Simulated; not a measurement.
Something may be wrong with this calculation of YI.

input.yaml

```yaml
crystal:
  lattice:
    - [3.9559735753, 0.0, 0.0]
    - [-1.9779867877, 3.4259736129, 0.0]
    - [0.0, 0.0, 11.079476]
  atoms:
    - { symbol: I, position: [0.6666666667, 0.3333333333, 0.180025] }
    - { symbol: I, position: [0.3333333333, 0.6666666667, 0.819975] }
    - { symbol: "Y", position: [0.3333333333, 0.6666666667, 0.373273] }
    - { symbol: "Y", position: [0.6666666667, 0.3333333333, 0.626727] }
hamiltonian:
  xc: lda
  pseudopotentials: { kind: paw }
kpoints:
  mp_grid: { grid: [8, 8, 3] }
scf:
  occupations: { method: fermi_dirac, width: 0.3 }
  n_extra_bands: 0
  max_iter: 75
output:
  forces: true
  stress: true
  eigenvalues: true
relax:
  f_tol: 0.01
  max_steps: 40
  cell: { stress_tol: 0.05 }
```

Potentials or basis: built-in PAW.

Command:

```sh
$ dft run input.yaml --threads 2 --pin off --max-ram 5632MiB --backend cpu --events-out ev --progress --plain --runs-dir out
```

Output:

```text
Error: inconsistent input (scf.n_extra_bands, scf.occupations.method): n_bands = 28 leaves no empty band above the 28 bands per channel that the deck's 56 electrons occupy, and the occupations search for the Fermi level (a smearing at a finite width, or tetrahedra): a level found among occupied bands alone can fill a metal as an insulator; raise scf.n_extra_bands until at least 29 bands are solved (omitted, it auto-derives to 38) (see scf.n_extra_bands in the input reference)
```

**Question.** How did it end, and where is the flaw?

**Answer.** The program refused the input. The input holds a flaw that was put in on purpose: too few bands (scf.n_extra_bands = 0; scf.occupations = method fermi_dirac, width 0.3).
